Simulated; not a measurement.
# GeH₃ (doublet): correlated methods under varied settings at scale of all distances = 1.772, part 2 of 2

Gaussian basis; the settings change from run to run. Earlier steps stand in the parts before.

### Step 6. CISD/def2-mTZVP

in.yaml reads:

```yaml
crystal:
  periodic: [false, false, false]
  atoms:
    - {symbol: Ge, position_ang: [0.000060, -0.000005, -0.033189]}
    - {symbol: H, position_ang: [2.595991, 0.029927, 0.801960]}
    - {symbol: H, position_ang: [-1.325961, 2.234656, 0.794571]}
    - {symbol: H, position_ang: [-1.274334, -2.264224, 0.795340]}
basis:
  gaussian: {orbitals: def2-mTZVP}
magnetization: {spin_polarized: false, initial_magnetization: 1}
correlation: {active_space: {ras: {orbitals: [3, 1, 27], electrons: 7, max_holes: 2, max_particles: 2}, fixed_orbitals: true}}
```

On the command line:

```console
$ dft run in.yaml --threads 1 --pin off --events-out ev --progress --plain --max-ram 2393MiB
```

Log (excerpt; [...] marks lines left out):

```text
Functional definition: HF
  name "HF"
  cite "Fock, Z. Phys. 61, 126 (1930) doi:10.1007/BF01340294"
  parent pbe
[...]
449 factors; integrals over basis functions are off by at most 2.8e-4 eV
[...]
mean field -56511.38533019 eV, -2076.7551060916 hartree, gradient 2.1e-6 eV, S^2 0.750000; 12 other end points of the search recorded, 0 dependent functions left out
reference -56511.38533019 eV, -2076.7551060916 hartree; 18, 17 occupied and 27, 28 virtual orbitals, 449 factors
state -56515.19729199 eV, -2076.8951931042 hartree
Total energy: -56515.19729199 eV, -2076.8951931042 hartree
```

It took 2.8 s on 1 thread of Arm Neoverse V1, shared host.

From the report: 17,851 determinants.

### Step 7. MRCISD+Q(7,6)/def2-SVP

Edit in.yaml of step 6 so:

```diff
@@ -8,4 +8,6 @@
 basis:
-  gaussian: {orbitals: def2-mTZVP}
+  gaussian: {orbitals: def2-SVP}
 magnetization: {spin_polarized: false, initial_magnetization: 1}
-correlation: {active_space: {ras: {orbitals: [3, 1, 27], electrons: 7, max_holes: 2, max_particles: 2}, fixed_orbitals: true}}
+hamiltonian: {pseudopotentials: {relativity: none}}
+correlation: {method: fic_mrcisd_q, electrons: outside_noble_gas, active_space: {window: {electrons: 7, orbitals: 6}}}
+scf: {lower_state_search: off}
```

The command is unchanged.

Log (excerpt; [...] marks lines left out):

```text
Functional definition: HF
  name "HF"
  cite "Fock, Z. Phys. 61, 126 (1930) doi:10.1007/BF01340294"
  parent pbe
[...]
469 factors; integrals over basis functions are off by at most 4.4e-4 eV
[...]
mean field -56504.21817383 eV, -2076.4917179536 hartree, gradient 2.4e-6 eV, S^2 0.750000; 0 other end points of the search recorded, 0 dependent functions left out
reference -56504.21817383 eV, -2076.4917179536 hartree; 18, 17 occupied and 29, 30 virtual orbitals, 469 factors
state -56507.12122876 eV, -2076.5984032545 hartree
contracted CI cycle   1: correlation 0.00000000 eV, 0.0000000000 hartree, residual 8.23e0 eV
contracted CI cycle   2: correlation -1.65555269 eV, -0.0608404392 hartree, residual 1.92e0 eV
contracted CI cycle   3: correlation -1.76199499 eV, -0.0647521215 hartree, residual 6.74e-1 eV
[...]
contracted CI cycle   6: correlation -1.78389097 eV, -0.0655567840 hartree, residual 1.03e-1 eV
contracted CI cycle   7: correlation -1.78429715 eV, -0.0655717109 hartree, residual 4.66e-2 eV
contracted CI cycle   8: correlation -1.78436479 eV, -0.0655741965 hartree, residual 1.87e-2 eV
contracted CI cycle   9: correlation -1.78437931 eV, -0.0655747303 hartree, residual 1.15e-2 eV
contracted CI cycle  10: correlation -1.78438531 eV, -0.0655749507 hartree, residual 7.04e-3 eV
contracted CI cycle  11: correlation -1.78438668 eV, -0.0655750012 hartree, residual 2.63e-3 eV
contracted CI cycle  12: correlation -1.78438685 eV, -0.0655750073 hartree, residual 8.65e-4 eV
contracted CI cycle  13: correlation -1.78438688 eV, -0.0655750082 hartree, residual 4.45e-4 eV
state -56507.12122876 eV, -2076.5984032545 hartree; corrected -56509.04123631 eV, -2076.6689622304 hartree
Total energy: -56509.04123631 eV, -2076.6689622304 hartree
Checks for a lower state left out: stability, starts, cluster_reference, orbital_swaps, neighbouring_geometries, increment
```

Wall time 1.9 s (1 thread of Arm Neoverse V1, shared host).

From the report: 300 determinants; active occupations 2.00, 1.72, 1.68, 1.00, 0.32, 0.28.

### Step 8. BCCD on ROHF/6-31G

in.yaml reads:

```yaml
crystal:
  periodic: [false, false, false]
  atoms:
    - {symbol: Ge, position_ang: [0.000060, -0.000005, -0.033189]}
    - {symbol: H, position_ang: [2.595991, 0.029927, 0.801960]}
    - {symbol: H, position_ang: [-1.325961, 2.234656, 0.794571]}
    - {symbol: H, position_ang: [-1.274334, -2.264224, 0.795340]}
basis:
  gaussian: {orbitals: 6-31G}
magnetization: {spin_polarized: false, initial_magnetization: 1}
correlation: {method: bccd, electrons: all}
```

Launched as before.

Log (excerpt; [...] marks lines left out):

```text
Functional definition: HF
  name "HF"
  cite "Fock, Z. Phys. 61, 126 (1930) doi:10.1007/BF01340294"
  parent pbe
[...]
358 factors; integrals over basis functions are off by at most 5.6e-4 eV
[...]
mean field -56502.23245576 eV, -2076.4187441604 hartree, gradient 2.3e-6 eV, S^2 0.750000; 16 other end points of the search recorded, 0 dependent functions left out
[...]
determinant -56502.23245576 eV, -2076.4187441604 hartree, with singles and doubles -56511.07883958 eV, -2076.7438427695 hartree
determinant -56501.26532612 eV, -2076.3832028016 hartree, with singles and doubles -56511.02579468 eV, -2076.7418934056 hartree
determinant -56501.16648445 eV, -2076.3795704375 hartree, with singles and doubles -56511.05673246 eV, -2076.7430303480 hartree
determinant -56500.34392022 eV, -2076.3493417595 hartree, with singles and doubles -56510.04174392 eV, -2076.7057302071 hartree
[...]
determinant -56497.65732350 eV, -2076.2506111512 hartree, with singles and doubles -56509.80006518 eV, -2076.6968486772 hartree
determinant -56502.23245576 eV, -2076.4187441604 hartree, with singles and doubles -56511.12582651 eV, -2076.7455695074 hartree
determinant -56501.26532612 eV, -2076.3832028016 hartree, with singles and doubles -56511.10057907 eV, -2076.7446416810 hartree
determinant -56501.16648445 eV, -2076.3795704375 hartree, with singles and doubles -56511.05829787 eV, -2076.7430878755 hartree
unrestricted determinant -56504.49592176 eV, -2076.5019250016 hartree, S^2 2.2386
reference -56501.16648445 eV, -2076.3795704375 hartree; 18, 17 occupied and 17, 18 virtual orbitals, 358 factors
second order -8.33971796 eV of doubles, -0.29075252 eV of singles
cycle   1  -9.95363090 eV  change   -6.2e-2 eV  update   5.4e-2
[...]
cycle  15  -9.96641348 eV  change    9.8e-6 eV  update   1.9e-5
WARN: the results are in doubt because among natural orbitals full CI differs from the method by -0.127 eV
Total energy: -56511.13289793 eV, -2076.7458293774 hartree
In doubt: among natural orbitals full CI differs from the method by -0.127 eV
```

Run time: 14 s. Hardware: 1 thread of Arm Neoverse V1, shared host.

From the report: correlation -9.9664 eV; largest double amplitude 0.19. The program marks this result as in doubt; its last lines say why.

### Step 9. NEVPT2(5,6)/6-31G

Edit in.yaml of step 8 so:

```diff
@@ -10,2 +10,3 @@
 magnetization: {spin_polarized: false, initial_magnetization: 1}
-correlation: {method: bccd, electrons: all}
+correlation: {method: sc_nevpt2, electrons: outside_noble_gas, active_space: {window: {electrons: 5, orbitals: 6}}}
+output: {forces: true}
```

Launched as before.

Log (excerpt; [...] marks lines left out):

```text
Functional definition: HF
  name "HF"
  cite "Fock, Z. Phys. 61, 126 (1930) doi:10.1007/BF01340294"
  parent pbe
[...]
358 factors; integrals over basis functions are off by at most 5.6e-4 eV
[...]
mean field -56502.23245573 eV, -2076.4187441592 hartree, gradient 5.3e-6 eV, S^2 0.750000; 14 other end points of the search recorded, 0 dependent functions left out
reference -56502.23245573 eV, -2076.4187441592 hartree; 18, 17 occupied and 17, 18 virtual orbitals, 358 factors
state -56505.46255125 eV, -2076.5374479803 hartree
state -56505.46255125 eV, -2076.5374479803 hartree; corrected -56506.01804722 eV, -2076.5578620805 hartree
[...]
WARN: the results are in doubt because close orbitals or states may skew the forces
Total energy: -56506.01804722 eV, -2076.5578620805 hartree
Atom 0 at     0.000060    -0.000005    -0.033189 Å, force    -0.001628     0.000137     0.910489 eV/Å
Atom 1 at     2.595991     0.029927     0.801960 Å, force    -0.982391    -0.011326    -0.305266 eV/Å
Atom 2 at    -1.325961     2.234656     0.794571 Å, force     0.501778    -0.845648    -0.302466 eV/Å
Atom 3 at    -1.274334    -2.264224     0.795340 Å, force     0.482241     0.856837    -0.302757 eV/Å
Dipole moment:     0.000298    -0.000025    -0.168175 e Å
In doubt: close orbitals or states may skew the forces
```

It took 2.5 s on 1 thread of Arm Neoverse V1, shared host.

From the report: 152 determinants; active occupations 1.64, 1.64, 1.01, 0.28, 0.28, 0.16. The program marks this result as in doubt; its last lines say why.

### Step 10. HF/6-31G*

in.yaml reads:

```yaml
crystal:
  periodic: [false, false, false]
  atoms:
    - {symbol: Ge, position_ang: [0.000060, -0.000005, -0.033189]}
    - {symbol: H, position_ang: [2.595991, 0.029927, 0.801960]}
    - {symbol: H, position_ang: [-1.325961, 2.234656, 0.794571]}
    - {symbol: H, position_ang: [-1.274334, -2.264224, 0.795340]}
basis:
  gaussian: {orbitals: "6-31G*"}
magnetization: {spin_polarized: true, initial_magnetization: 1}
hamiltonian: {xc: hf}
output: {orbitals: {seedname: orbitals}}
```

Launched as before.

Log (excerpt; [...] marks lines left out):

```text
Functional definition: HF
  name "HF"
  cite "Fock, Z. Phys. 61, 126 (1930) doi:10.1007/BF01340294"
  parent pbe
[...]
409 factors; integrals over basis functions are off by at most 3.5e-4 eV
[...]
mean field -56505.79407001 eV, -2076.5496310700 hartree, gradient 4.2e-6 eV, S^2 2.261444; 6 other end points of the search recorded, 0 dependent functions left out
reference -56505.79407001 eV, -2076.5496310700 hartree; 18, 17 occupied and 23, 24 virtual orbitals, 409 factors
Total energy: -56505.79407001 eV, -2076.5496310700 hartree
```

Run time: 2 s. Hardware: 1 thread of Arm Neoverse V1, shared host.

From the report: ⟨S²⟩ of the determinant 2.261 (pure doublet: 0.75). The determinant is far from a pure spin state, so its energy mixes those of several spin states (harmless only where they are near-degenerate, as at dissociation).

### Step 11. All runs side by side

Where basis and cores are those of an earlier FCI/6-31G run (-56506.3074 eV), and the state is the same kind, the miss against it is given. † marks a result that the program doubts.

```csv
level,correlated,functions,energy (eV),from FCI (meV),time
"NEVPT4(SD)(3,3)/6-31G (mean of several states, beside a point charge) †",valence,35,-56509.9757,,1.9 s
CCSD(T) on ROHF/6-31G †,all,35,-56511.4117,,14 s
CCSDT(Q)/B on ROHF/6-31G †,outside noble gas,35,-56506.3049,2.5,8.5 s
CISD/6-31G †,valence,35,-56508.6266,,6.5 s
CISD/def2-mTZVP,outside noble gas,45,-56515.1973,,2.8 s
"MRCISD+Q(7,6)/def2-SVP",outside noble gas,47,-56509.0412,,1.9 s
BCCD on ROHF/6-31G †,all,35,-56511.1329,,14 s
"NEVPT2(5,6)/6-31G †",outside noble gas,35,-56506.0180,289.3,2.5 s
HF/6-31G*,,41,-56505.7941,,2 s
```

### Step 12. Summary of results

This closing draws on all 2 parts.

```
quantity                                                                           value
    runs                                                                               9
quickest  NEVPT4(SD)(3,3)/6-31G (mean of several states, beside a point charge) †, 1.9 s
 slowest                                                      BCCD on ROHF/6-31G †, 14 s
```

Total energies in different bases, with other cores or another treatment of relativity can't be set against each other. BCCD on ROHF/6-31G † took 7 times as long as NEVPT4(SD)(3,3)/6-31G (mean of several states, beside a point charge) †; the jobs differ in more than the method. Among the correlated runs with a miss given, it spans +2 to +289 meV.
